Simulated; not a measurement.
# ZrTiGe4: what a guessed cell relaxes into, part 4 of 4

Where does this trial cell of ZrTiGe4 go when cell and atoms are let free?

DFT PBE, scalar-relativistic, plane waves, PAW. The steps go on from the part before.

**5. Relaxation on the finer mesh**

The end of the coarse run is made exact in the group found at a tolerance of 0.06 Å and reduced to its primitive cell.

Input file input.yaml:

```yaml
crystal:
  lattice:
    - [0.0, 4.4413490427, 4.5084717971]
    - [2.5936142904, 0.0, 4.5084717971]
    - [2.5936142904, 4.4413490427, 0.0]
  atoms:
    - { symbol: Zr, position: [0.5, 0.5, 0.5] }
    - { symbol: Ti, position: [0.75, 0.75, 0.75] }
    - { symbol: Ge, position: [0.0850978444, 0.4149021556, 0.0850978444] }
    - { symbol: Ge, position: [0.1676228049, 0.8323771951, 0.1676228049] }
    - { symbol: Ge, position: [0.8323771951, 0.1676228049, 0.8323771951] }
    - { symbol: Ge, position: [0.4149021556, 0.0850978444, 0.4149021556] }
basis:
  ecutwfc: 420
kpoints:
  mp_grid: { grid: [10, 10, 10] }
hamiltonian:
  xc: pbe
scf:
  occupations: { method: gaussian, width: 0.1 }
output:
  forces: true
  stress: true
  eigenvalues: true
relax:
  adjacent_minimum: "off"
  f_tol: 0.01
  max_steps: 80
  cell: { stress_tol: 0.05 }
```

The run is started by

```bash
> dft run input.yaml --threads 1 --pin off --max-ram 2560MiB --backend cpu --events-out ev --progress --plain --runs-dir out
```

Standard output:

```text
Warning: RAYON_NUM_THREADS=1 ignored (pool sized by the plan → 1); use --threads N
Engine: dft, x86_64-unknown-linux-gnu
Pseudopotentials: kind: paw
Pseudopotential: Zr, paw, valence charge 12, recommended cutoff 420 eV (normal), Zr.paw
Pseudopotential: Ti, paw, valence charge 12, recommended cutoff 420 eV (normal), Ti.paw
Pseudopotential: Ge, paw, valence charge 14, recommended cutoff 420 eV (normal), Ge.paw
Functional definition: PBE
  parameter kappa = 0.804
  parameter beta = 0.06672455060314922
  exchange = pbe_x(kappa = kappa, mu = beta*pi^2/3)
  correlation = pbe_c(beta = beta)
Crystal: 6 atoms, lattice volume = 103.867 Å³
Basis set: ecut = 420 eV, 2049 PW (Γ), exchange–correlation on 90×72×72 points (8 copies of the dense FFT grid, shifted against one another)
Bands: 48, of which v1, the nominal top of the filled ones, is band 40 counted from 1 (39 counted from 0)
Symmetry: 4 space group operations
Space group: F222 (ITA 22), of the structure as read, at distance tolerance 4.7e-5 Å
k-points: 171 of 1000 (time reversal used)
Non-local potential: Zr, projectors of the file, l = 0: 3, l = 1: 2, l = 2: 2, l = 3: 2
Non-local potential: Ti, projectors of the file, l = 0: 3, l = 1: 2, l = 2: 3, l = 3: 1
Non-local potential: Ge, projectors of the file, l = 0: 2, l = 1: 2, l = 2: 3, l = 3: 1
PAW form: soft (Blöchl's): semilocal exchange-correlation on the pseudo side does not see the compensation charge
PAW one-centre angular grid: Zr, 590 points (default); XC on 64 Gauss nodes
PAW one-centre angular grid: Ti, 590 points (default); XC on 64 Gauss nodes
PAW one-centre angular grid: Ge, 590 points (default); XC on 64 Gauss nodes
Initial density: superposition of atomic densities (neutral atoms: chi_scale 0, normalization atom), corrected by the library's trained network
Initial wavefunctions: pseudopotential atomic-orbital guess
Functional: x = pbe(κ = 0.804, μ = 0.2195149727645171), c = pbe(β = 0.06672455060314922)
SCF iter   1: F=—  HF=-23866.235057 eV  |F-HF|=—  |Δ(HF+E_count)|=         —  Δρ=4.75e-3  dr2=3.87e-2  ethr=1.77e-3  ⟨swp⟩=6.0  Hψ=33293  notcnv=0  defer=8
preconditioner: auto → Kerker (q_TF=auto, 2.612 Å⁻¹)  [metal: Δε(μ)=0.008 eV  Ē_g=19.781 eV  σ=0.100 eV  W_gap=0.04  n_scr=34 (ndim 8)  ℏωp=30.5 eV  f_vac=0.000  D(μ)=2.05/eV (n_scr^D=12)]
SCF iter   2: F=—  HF=-23866.233614 eV  |F-HF|=—  |Δ(HF+E_count)|=   1.44e-3  Δρ=2.54e-3  dr2=1.17e-2  ethr=4.84e-5  ⟨swp⟩=1.0  Hψ=9576  notcnv=0  defer=8
SCF iter   3: F=—  HF=-23866.233079 eV  |F-HF|=—  |Δ(HF+E_count)|=   5.36e-4  Δρ=3.63e-4  dr2=2.25e-4  ethr=1.46e-5  ⟨swp⟩=1.9  Hψ=8394  notcnv=0  defer=8
SCF iter   4: F=—  HF=-23866.233054 eV  |F-HF|=—  |Δ(HF+E_count)|=   2.49e-5  Δρ=1.29e-4  dr2=1.71e-5  ethr=2.81e-7  ⟨swp⟩=2.0  Hψ=13652  notcnv=0  defer=8
SCF iter   5: F=—  HF=-23866.233036 eV  |F-HF|=—  |Δ(HF+E_count)|=   1.77e-5  Δρ=5.50e-5  dr2=4.37e-6  ethr=2.13e-8  ⟨swp⟩=2.0  Hψ=13761  notcnv=0  defer=8
SCF iter   6: F=—  HF=-23866.233035 eV  |F-HF|=—  |Δ(HF+E_count)|=   4.23e-7  Δρ=1.13e-5  dr2=1.84e-7  ethr=5.46e-9  ⟨swp⟩=2.0  Hψ=9585  notcnv=0  defer=8
SCF iter   7: F=-23866.233035 eV  HF=-23866.233035 eV  |F-HF|=2.64e-9  |Δ(HF+E_count)|=   7.87e-9  Δρ=2.76e-6  dr2=8.69e-9  ethr=1.25e-10  ⟨swp⟩=7.8  Hψ=28970  notcnv=0
SCF 1 converged in 7 iterations: F = -23866.233035 eV  dr2 = 8.69e-9
relax step   1: F+E_penalty+E_count = -23866.23303548 eV  Δ(F+E_penalty+E_count) = +0.000e0 eV  max|allowed force component| = 7.842e-2 eV/Å  Δτ_max = 0.0000 Å  P = +0.204 GPa  Ω = 103.867 Å³  (7 SCF iters, dr2 threshold 1.00e-7 eV, accepted)
Crystal: 6 atoms, lattice volume = 103.783 Å³
Basis set: ecut = 420 eV, 2041 PW (Γ), exchange–correlation on 90×72×72 points (8 copies of the dense FFT grid, shifted against one another)
Initial density: handed on by an earlier stage of this run
Initial wavefunctions: those handed on with the density
iter 1 solved again at ethr=2.64e-6 eV; its pass at ethr=3.10e-3 eV (dr2=2.11e-3 eV) is discarded
SCF iter   1: F=—  HF=-23866.235933 eV  |F-HF|=—  |Δ(HF+E_count)|=         —  Δρ=1.50e-3  dr2=2.20e-3  ethr=2.64e-6  ⟨swp⟩=2.1  Hψ=34965  notcnv=0
preconditioner: auto → Kerker (q_TF=auto, 2.612 Å⁻¹)  [metal: Δε(μ)=0.007 eV  Ē_g=19.825 eV  σ=0.100 eV  W_gap=0.04  n_scr=34 (ndim 8)  ℏωp=30.5 eV  f_vac=0.000  D(μ)=1.96/eV (n_scr^D=12)]
SCF iter   2: F=—  HF=-23866.235569 eV  |F-HF|=—  |Δ(HF+E_count)|=   3.65e-4  Δρ=8.67e-4  dr2=8.19e-4  ethr=2.64e-6  ⟨swp⟩=1.0  Hψ=8209  notcnv=0
SCF iter   3: F=—  HF=-23866.235367 eV  |F-HF|=—  |Δ(HF+E_count)|=   2.01e-4  Δρ=1.32e-4  dr2=1.99e-5  ethr=1.02e-6  ⟨swp⟩=2.0  Hψ=9513  notcnv=0
SCF iter   4: F=—  HF=-23866.235358 eV  |F-HF|=—  |Δ(HF+E_count)|=   9.17e-6  Δρ=5.23e-5  dr2=2.37e-6  ethr=2.49e-8  ⟨swp⟩=2.0  Hψ=13665  notcnv=0
iter 5 did not close the SCF: its close was put off for the readings that it lacked (scf_convergence_deferred on its scf_iter line)
SCF iter   5: F=-23866.235356 eV  HF=-23866.235356 eV  |F-HF|=1.06e-7  |Δ(HF+E_count)|=   2.30e-6  Δρ=2.05e-5  dr2=3.95e-7  ethr=2.96e-9  ⟨swp⟩=2.0  Hψ=13638  notcnv=0
SCF iter   6: F=-23866.235356 eV  HF=-23866.235356 eV  |F-HF|=1.36e-8  |Δ(HF+E_count)|=  8.59e-10  Δρ=3.75e-6  dr2=1.78e-8  ethr=4.94e-10  ⟨swp⟩=2.1  Hψ=26144  notcnv=0
SCF 2 converged in 6 iterations: F = -23866.235356 eV  dr2 = 1.78e-8
relax step   2: F+E_penalty+E_count = -23866.23535568 eV  Δ(F+E_penalty+E_count) = -2.320e-3 eV  max|allowed force component| = 2.503e-2 eV/Å  Δτ_max = 0.0198 Å  P = +0.020 GPa  Ω = 103.783 Å³  energy of the carried Pulay correction = +1.773e-5 eV  (6 SCF iters, dr2 threshold 6.00e-7 eV, accepted)
Crystal: 6 atoms, lattice volume = 103.993 Å³
iter 1 solved again at ethr=4.45e-7 eV; its pass at ethr=3.10e-3 eV (dr2=3.56e-4 eV) is discarded
SCF iter   1: F=—  HF=-23866.236588 eV  |F-HF|=—  |Δ(HF+E_count)|=         —  Δρ=5.69e-4  dr2=3.97e-4  ethr=4.45e-7  ⟨swp⟩=2.2  Hψ=34649  notcnv=0
preconditioner: auto → Kerker (q_TF=auto, 2.612 Å⁻¹)  [metal: Δε(μ)=0.010 eV  Ē_g=19.820 eV  σ=0.100 eV  W_gap=0.06  n_scr=34 (ndim 8)  ℏωp=30.5 eV  f_vac=0.000  D(μ)=1.97/eV (n_scr^D=12)]
SCF iter   2: F=—  HF=-23866.236503 eV  |F-HF|=—  |Δ(HF+E_count)|=   8.47e-5  Δρ=3.25e-4  dr2=1.43e-4  ethr=4.45e-7  ⟨swp⟩=1.0  Hψ=8211  notcnv=0
SCF iter   3: F=—  HF=-23866.236462 eV  |F-HF|=—  |Δ(HF+E_count)|=   4.11e-5  Δρ=6.85e-5  dr2=5.49e-6  ethr=1.79e-7  ⟨swp⟩=2.3  Hψ=11037  notcnv=0
SCF iter   4: F=—  HF=-23866.236460 eV  |F-HF|=—  |Δ(HF+E_count)|=   2.08e-6  Δρ=2.50e-5  dr2=5.53e-7  ethr=6.86e-9  ⟨swp⟩=2.0  Hψ=13683  notcnv=0
iter 5 did not close the SCF: its close was put off for the readings that it lacked (scf_convergence_deferred on its scf_iter line)
SCF iter   5: F=-23866.236460 eV  HF=-23866.236460 eV  |F-HF|=1.32e-8  |Δ(HF+E_count)|=   3.29e-7  Δρ=8.65e-6  dr2=6.09e-8  ethr=6.91e-10  ⟨swp⟩=2.0  Hψ=13504  notcnv=0
SCF iter   6: F=-23866.236460 eV  HF=-23866.236460 eV  |F-HF|=3.17e-9  |Δ(HF+E_count)|=   5.32e-9  Δρ=1.38e-6  dr2=2.47e-9  ethr=7.61e-11  ⟨swp⟩=2.0  Hψ=23950  notcnv=0
SCF 3 converged in 6 iterations: F = -23866.236460 eV  dr2 = 2.47e-9
relax step   3: F+E_penalty+E_count = -23866.23645963 eV  Δ(F+E_penalty+E_count) = -1.104e-3 eV  max|allowed force component| = 1.646e-2 eV/Å  Δτ_max = 0.0026 Å  P = -0.116 GPa  Ω = 103.993 Å³  energy of the carried Pulay correction = -2.622e-5 eV  (6 SCF iters, dr2 threshold 6.00e-7 eV, accepted)
Crystal: 6 atoms, lattice volume = 103.817 Å³
iter 1 solved again at ethr=7.54e-8 eV; its pass at ethr=3.10e-3 eV (dr2=6.03e-5 eV) is discarded
SCF iter   1: F=—  HF=-23866.236412 eV  |F-HF|=—  |Δ(HF+E_count)|=         —  Δρ=3.55e-4  dr2=6.05e-5  ethr=7.54e-8  ⟨swp⟩=2.1  Hψ=34084  notcnv=0
preconditioner: auto → Kerker (q_TF=auto, 2.612 Å⁻¹)  [metal: Δε(μ)=0.010 eV  Ē_g=19.819 eV  σ=0.100 eV  W_gap=0.05  n_scr=34 (ndim 8)  ℏωp=30.5 eV  f_vac=0.000  D(μ)=1.96/eV (n_scr^D=12)]
SCF iter   2: F=—  HF=-23866.236407 eV  |F-HF|=—  |Δ(HF+E_count)|=   5.50e-6  Δρ=2.08e-4  dr2=2.33e-5  ethr=7.54e-8  ⟨swp⟩=1.0  Hψ=8208  notcnv=0
SCF iter   3: F=—  HF=-23866.236406 eV  |F-HF|=—  |Δ(HF+E_count)|=   9.37e-7  Δρ=2.50e-5  dr2=6.25e-7  ethr=2.91e-8  ⟨swp⟩=2.3  Hψ=11185  notcnv=0
SCF iter   4: F=—  HF=-23866.236406 eV  |F-HF|=—  |Δ(HF+E_count)|=   1.97e-7  Δρ=1.28e-5  dr2=1.86e-7  ethr=7.81e-10  ⟨swp⟩=2.0  Hψ=13428  notcnv=0
iter 5 did not close the SCF: its close was put off for the readings that it lacked (scf_convergence_deferred on its scf_iter line)
SCF iter   5: F=-23866.236406 eV  HF=-23866.236406 eV  |F-HF|=1.54e-8  |Δ(HF+E_count)|=   2.49e-8  Δρ=3.67e-6  dr2=2.39e-8  ethr=2.32e-10  ⟨swp⟩=3.0  Hψ=14299  notcnv=0
SCF iter   6: F=-23866.236406 eV  HF=-23866.236406 eV  |F-HF|=5.97e-10  |Δ(HF+E_count)|=   5.59e-9  Δρ=6.32e-7  dr2=8.55e-10  ethr=2.98e-11  ⟨swp⟩=2.0  Hψ=24586  notcnv=0
SCF 4 converged in 6 iterations: F = -23866.236406 eV  dr2 = 8.55e-10
relax step   4: F+E_penalty+E_count = -23866.23640569 eV  Δ(F+E_penalty+E_count) = +5.394e-5 eV  max|allowed force component| = 3.286e-2 eV/Å  Δτ_max = 0.0077 Å  P = +0.062 GPa  Ω = 103.817 Å³  energy of the carried Pulay correction = +1.048e-5 eV  (6 SCF iters, dr2 threshold 9.17e-8 eV, rejected (line search))
Crystal: 6 atoms, lattice volume = 103.884 Å³
iter 1 solved again at ethr=2.93e-8 eV; its pass at ethr=3.10e-3 eV (dr2=2.35e-5 eV) is discarded
SCF iter   1: F=—  HF=-23866.236600 eV  |F-HF|=—  |Δ(HF+E_count)|=         —  Δρ=2.40e-4  dr2=2.39e-5  ethr=2.93e-8  ⟨swp⟩=2.0  Hψ=33399  notcnv=0
preconditioner: auto → Kerker (q_TF=auto, 2.612 Å⁻¹)  [metal: Δε(μ)=0.010 eV  Ē_g=19.819 eV  σ=0.100 eV  W_gap=0.06  n_scr=34 (ndim 8)  ℏωp=30.5 eV  f_vac=0.000  D(μ)=1.97/eV (n_scr^D=12)]
SCF iter   2: F=—  HF=-23866.236597 eV  |F-HF|=—  |Δ(HF+E_count)|=   2.53e-6  Δρ=1.40e-4  dr2=9.48e-6  ethr=2.93e-8  ⟨swp⟩=1.0  Hψ=8208  notcnv=0
SCF iter   3: F=—  HF=-23866.236598 eV  |F-HF|=—  |Δ(HF+E_count)|=   2.43e-7  Δρ=1.55e-5  dr2=2.37e-7  ethr=1.19e-8  ⟨swp⟩=1.7  Hψ=10289  notcnv=0
SCF iter   4: F=—  HF=-23866.236596 eV  |F-HF|=—  |Δ(HF+E_count)|=   2.08e-6  Δρ=6.33e-6  dr2=5.37e-8  ethr=2.97e-10  ⟨swp⟩=2.0  Hψ=13660  notcnv=0
SCF iter   5: F=—  HF=-23866.236595 eV  |F-HF|=—  |Δ(HF+E_count)|=   2.44e-8  Δρ=1.77e-6  dr2=8.03e-9  ethr=6.72e-11  ⟨swp⟩=2.0  Hψ=13613  notcnv=0
SCF iter   6: F=—  HF=-23866.236595 eV  |F-HF|=—  |Δ(HF+E_count)|=   2.33e-9  Δρ=4.05e-7  dr2=2.31e-10  ethr=1.00e-11  ⟨swp⟩=2.9  Hψ=14648  notcnv=0
SCF iter   7: F=-23866.236595 eV  HF=-23866.236595 eV  |F-HF|=0.00e0  |Δ(HF+E_count)|=  1.46e-11  Δρ=1.27e-7  dr2=1.83e-11  ethr=1.00e-12  ⟨swp⟩=4.0  Hψ=25160  notcnv=0
SCF 5 converged in 7 iterations: F = -23866.236595 eV  dr2 = 1.83e-11
relax step   5: F+E_penalty+E_count = -23866.23659550 eV  Δ(F+E_penalty+E_count) = -1.359e-4 eV  max|allowed force component| = 2.178e-4 eV/Å  Δτ_max = 0.0024 Å  P = -0.005 GPa  Ω = 103.884 Å³  energy of the carried Pulay correction = -3.443e-6 eV  (7 SCF iters, accepted)
Initial wavefunctions: pseudopotential atomic-orbital guess (no wavefunctions were taken with the density)
iter 1 solved again at ethr=1.01e-8 eV; its pass at ethr=3.10e-3 eV (dr2=8.10e-6 eV) is discarded
SCF iter   1: F=—  HF=-23866.236395 eV  |F-HF|=—  |Δ(HF+E_count)|=         —  Δρ=2.51e-4  dr2=1.34e-6  ethr=1.01e-8  ⟨swp⟩=3.0  Hψ=55434  notcnv=0
preconditioner: auto → Kerker (q_TF=auto, 2.612 Å⁻¹)  [metal: Δε(μ)=0.010 eV  Ē_g=19.819 eV  σ=0.100 eV  W_gap=0.05  n_scr=34 (ndim 8)  ℏωp=30.5 eV  f_vac=0.000  D(μ)=1.97/eV (n_scr^D=12)]
SCF iter   2: F=—  HF=-23866.236543 eV  |F-HF|=—  |Δ(HF+E_count)|=   1.48e-4  Δρ=1.27e-4  dr2=3.46e-7  ethr=1.68e-9  ⟨swp⟩=1.0  Hψ=8208  notcnv=0
iter 3 did not close the SCF: its close was put off for the readings that it lacked (scf_convergence_deferred on its scf_iter line)
SCF iter   3: F=-23866.236597 eV  HF=-23866.236597 eV  |F-HF|=0.00e0  |Δ(HF+E_count)|=   5.33e-5  Δρ=2.51e-7  dr2=4.35e-11  ethr=4.32e-10  ⟨swp⟩=1.0  Hψ=8208  notcnv=0
iter 4 did not close the SCF: its close was put off for the readings that it lacked (scf_convergence_deferred on its scf_iter line)
SCF iter   4: F=-23866.236597 eV  HF=-23866.236597 eV  |F-HF|=7.28e-12  |Δ(HF+E_count)|=  1.31e-10  Δρ=1.12e-7  dr2=1.18e-11  ethr=1.00e-12  ⟨swp⟩=2.4  Hψ=14858  notcnv=0
iter 5 did not close the SCF: its close was put off for the readings that it lacked (scf_convergence_deferred on its scf_iter line)
SCF iter   5: F=-23866.236597 eV  HF=-23866.236597 eV  |F-HF|=0.00e0  |Δ(HF+E_count)|=  3.64e-12  Δρ=5.74e-8  dr2=4.32e-12  ethr=1.00e-12  ⟨swp⟩=1.0  Hψ=8208  notcnv=0
iter 6 did not close the SCF: its close was put off for the readings that it lacked (scf_convergence_deferred on its scf_iter line)
SCF iter   6: F=-23866.236597 eV  HF=-23866.236597 eV  |F-HF|=0.00e0  |Δ(HF+E_count)|=    0.00e0  Δρ=1.36e-8  dr2=3.12e-13  ethr=1.00e-12  ⟨swp⟩=1.0  Hψ=8208  notcnv=0
SCF iter   7: F=-23866.236597 eV  HF=-23866.236597 eV  |F-HF|=7.28e-12  |Δ(HF+E_count)|=  3.64e-12  Δρ=2.89e-9  dr2=1.67e-14  ethr=1.00e-12  ⟨swp⟩=1.3  Hψ=17297  notcnv=0
SCF 6 converged in 7 iterations: F = -23866.236597 eV  dr2 = 1.67e-14
relax step   6: F+E_penalty+E_count = -23866.23659671 eV  Δ(F+E_penalty+E_count) = -1.218e-6 eV  max|allowed force component| = 2.152e-4 eV/Å  Δτ_max = 0.0000 Å  P = -0.005 GPa  Ω = 103.884 Å³  stress off target by 6.30e-3 GPa  SCF on the basis re-selected at this cell (its energy is not comparable with the rows above)  (7 SCF iters)
basis re-selected at this cell: Δ(F+E_penalty+E_count) = -1.218e-6 eV, ΔP = +0.000 GPa vs the last step (what re-selecting the basis moved, of the pressure what is left beyond the Pulay correction that the steps carried, after the strain that the cell walked since its last selection, with what the two solves' SCF thresholds leave and, on support functions, any second-order correction that the steps lacked; it is no measure of the basis error at this ecutwfc). This SCF's stress stands 6.30e-3 GPa from its target on what of the cell is left free (relax.cell.stress_tol is 5.00e-2 GPa) and its largest allowed force component is 2.15e-4 eV/Å (relax.f_tol is 1.00e-2 eV/Å): within both
SCF converged after 7 iterations
Free energy (F): -23866.236597 eV
Harris-Foulkes:  -23866.236597 eV  (|F-HF|=7.28e-12)
Internal energy: -23866.226765 eV  (E = F + TS)
E sigma→0 (E₀):  -23866.231681 eV
Entropy (-TS):   -0.009832 eV (-1.639 meV/atom)
Fermi energy:    13.451827 eV
--- Per-component energies (eV) ---
  E_band       = -564.950678
  E_kinetic    = 1054.629853
  E_local      = -9625.619591  (includes V_loc(G=0)·N_el)
  E_nonlocal   = 1758.894781
  E_hartree    = 4160.332200
  E_xc         = -565.255912
  E_vxc        = -576.621328  (∫ρ·V_xc dr)
  E_paw        = -12077.987903  (= ΣΔE_a)
  E_vpaw       = -1496.900320  (= ΣTr[D̂ρ^β])
  E_aug_tail   = 0.001527  (compensation charges beyond the density's cutoff)
  E_ewald      = -8571.221721
  E_smearing   = -0.009832  (= −TS)
  E_closure    = -0.000000  (closes the sum)
  Σ components = -23866.236597   (vs F -23866.236597, Δ=0.00e0)
--- Forces (eV/Å), atoms counted from 1 ---
  atom   1  Zr    -0.00000000     0.00000000     0.00000000
  atom   2  Ti    -0.00000000     0.00000000    -0.00000000
  atom   3  Ge     0.00000000    -0.00011319     0.00000000
  atom   4  Ge    -0.00000000    -0.00021520    -0.00000000
  atom   5  Ge     0.00000000     0.00021520     0.00000000
  atom   6  Ge    -0.00000000     0.00011319    -0.00000000
  max |Σ_I F_I| component: 2.72e-16 eV/Å
--- Stress (GPa, compression-positive) ---
       -0.004725      -0.000000       0.000000
       -0.000000      -0.004389       0.000000
        0.000000       0.000000      -0.006296
  P = ⅓ Tr σ = -0.0051 GPa (-0.051 kbar)
--- Band table (eV; the first three rows and the last of 171) ---
  k-point 0: bands = ["-43.4041", "-34.9613", "-19.6867", "-19.6844", "-19.6636", "-13.1182", "-13.1052", "-13.0979", "-10.8989", "-10.8787", "-10.8403", "-10.8397", "-10.8131", "-10.8068", "-10.8030", "-10.8020", "-10.7935", "-10.7855", "-10.7650", "-10.7501", "-10.7497", "-10.7490", "-10.7419", "-10.7388", "-10.7326", "-10.7255", "-10.7205", "-10.6909", "1.2203", "6.0293", "6.3371", "8.2763", "8.7412", "9.0553", "9.9944", "11.3756", "11.5251", "11.5480", "12.0397", "12.3756", "12.5893", "15.2928", "15.5326", "15.9063", "16.2609", "17.0557", "17.2581", "17.3373"]
  k-point 1: bands = ["-43.4041", "-34.9613", "-19.6867", "-19.6845", "-19.6637", "-13.1204", "-13.1063", "-13.0966", "-10.8989", "-10.8802", "-10.8391", "-10.8361", "-10.8180", "-10.8093", "-10.8022", "-10.7991", "-10.7943", "-10.7842", "-10.7659", "-10.7518", "-10.7486", "-10.7469", "-10.7426", "-10.7395", "-10.7328", "-10.7230", "-10.7207", "-10.6921", "1.3141", "5.9339", "6.2130", "7.7487", "9.0338", "9.4384", "10.0887", "11.1157", "11.3812", "11.7495", "12.2506", "12.3889", "12.5848", "15.2041", "15.5352", "15.9359", "16.2303", "16.7364", "16.9667", "17.4868"]
  k-point 2: bands = ["-43.4040", "-34.9612", "-19.6867", "-19.6849", "-19.6641", "-13.1260", "-13.1082", "-13.0946", "-10.8982", "-10.8825", "-10.8418", "-10.8309", "-10.8203", "-10.8139", "-10.8026", "-10.7969", "-10.7919", "-10.7814", "-10.7666", "-10.7544", "-10.7480", "-10.7464", "-10.7441", "-10.7376", "-10.7322", "-10.7212", "-10.7185", "-10.6954", "1.5891", "5.6720", "5.8460", "7.2675", "9.1821", "9.7979", "10.3991", "10.8748", "11.5376", "11.8935", "12.3706", "12.4985", "12.8724", "14.9466", "15.4636", "15.7820", "16.2200", "16.3403", "16.7454", "17.4080"]
  k-point 170: bands = ["-43.4040", "-34.9609", "-19.6861", "-19.6856", "-19.6663", "-13.1537", "-13.1184", "-13.0887", "-10.8896", "-10.8889", "-10.8514", "-10.8470", "-10.8024", "-10.8015", "-10.7815", "-10.7773", "-10.7766", "-10.7764", "-10.7701", "-10.7634", "-10.7423", "-10.7423", "-10.7412", "-10.7330", "-10.7318", "-10.7299", "-10.7237", "-10.7203", "2.8968", "3.0603", "7.1486", "7.2388", "8.9853", "9.0551", "10.6532", "10.8117", "11.9272", "12.1132", "12.6067", "12.8143", "14.3144", "14.4043", "16.0658", "16.1349", "16.3450", "16.3704", "16.4875", "16.5722"]
--- Relaxed structure (5 steps of the walk, 4 accepted, 1 SCFs on fresh bases) ---
  F+E_penalty+E_count = -23866.23659671 eV   max|allowed force component| = 2.152e-4 eV/Å   (the final SCF, on the basis selected at the relaxed cell)
  cell:  # Å, volume = 103.8839 Å³
    - [0.0, 4.428418358100486, 4.526228955325945]
    - [2.591393038959575, 0.0, 4.526228955325945]
    - [2.591393038959575, 4.428418358100486, 0.0]
  atoms:
    - { symbol: Zr, position: [0.5, 0.49999999999999994, 0.5] }
    - { symbol: Ti, position: [0.7500000000000002, 0.75, 0.7499999999999999] }
    - { symbol: Ge, position: [0.08652776008815577, 0.41347223991184423, 0.08652776008815566] }
    - { symbol: Ge, position: [0.16569552078895083, 0.8343044792110492, 0.16569552078895078] }
    - { symbol: Ge, position: [0.8343044792110492, 0.16569552078895083, 0.834304479211049] }
    - { symbol: Ge, position: [0.41347223991184434, 0.08652776008815566, 0.41347223991184423] }
```

Wall time 15 min (1 thread of Intel Xeon at 2.50GHz (Skylake/Cascade Lake), shared host); peak memory 0.89 GiB.

Step by step:

```
step  E - E(step 1) (eV/cell)  largest force component (eV/Å)  pressure (GPa)  volume (Å³)
   1                   0.0000                          0.0784            0.20       103.87
   2                  -0.0023                          0.0250            0.02       103.78
   3                  -0.0034                          0.0165           -0.12       103.99
   4                  -0.0034                          0.0329            0.06       103.82
   5                  -0.0036                          0.0002           -0.01       103.88
   6                  -0.0036                          0.0002           -0.01       103.88
```

Step 1 is the start. Step 6 repeats the geometry before it on a plane-wave basis chosen anew for that cell, so its energy need not be comparable with the rows above. Step 4 was tried and not accepted.

Lengths and angles in the start's conventional setting:

|  | before | after | change |
| --- | --- | --- | --- |
| a (Å) | 5.187 | 5.183 | -0.1 % |
| b (Å) | 8.883 | 8.857 | -0.3 % |
| c (Å) | 9.017 | 9.052 | +0.4 % |
| volume (Å³/atom) | 17.31 | 17.31 | 0.0 % |
| shortest distance (Å) | 2.702 | 2.700 | 0.0 % |
| space group (0.01 Å) | F222 | F222 | same |

Forces and stress were held to the start's 4 operations: a distortion of lower symmetry was not tested.

**6. Results**

This closing draws on all 4 parts. Changes of volume or cell count from the first structure of part 1.

| quantity | value |
| --- | --- |
| symmetry at the end (tolerance 0.05 Å) | space group F222 (No. 22) |
| conventional cell | a = 5.183 Å, b = 8.857 Å, c = 9.052 Å, α = 90.00°, β = 90.00°, γ = 90.00° |
| volume | 17.31 Å³/atom |
| energy over the elements | -0.47 eV/atom |
| gap on the mesh | none (metal) |

**Reading.** The space group F222 (No. 22) is kept, and the volume per atom shrinks by 4.1 % from the first guess. A negative formation energy is needed for stability but isn't enough; other structures and compounds were not set against it here. No finished test with a distortion of lower symmetry is shown, so the end may be a saddle point. Other magnetic orders were not searched.
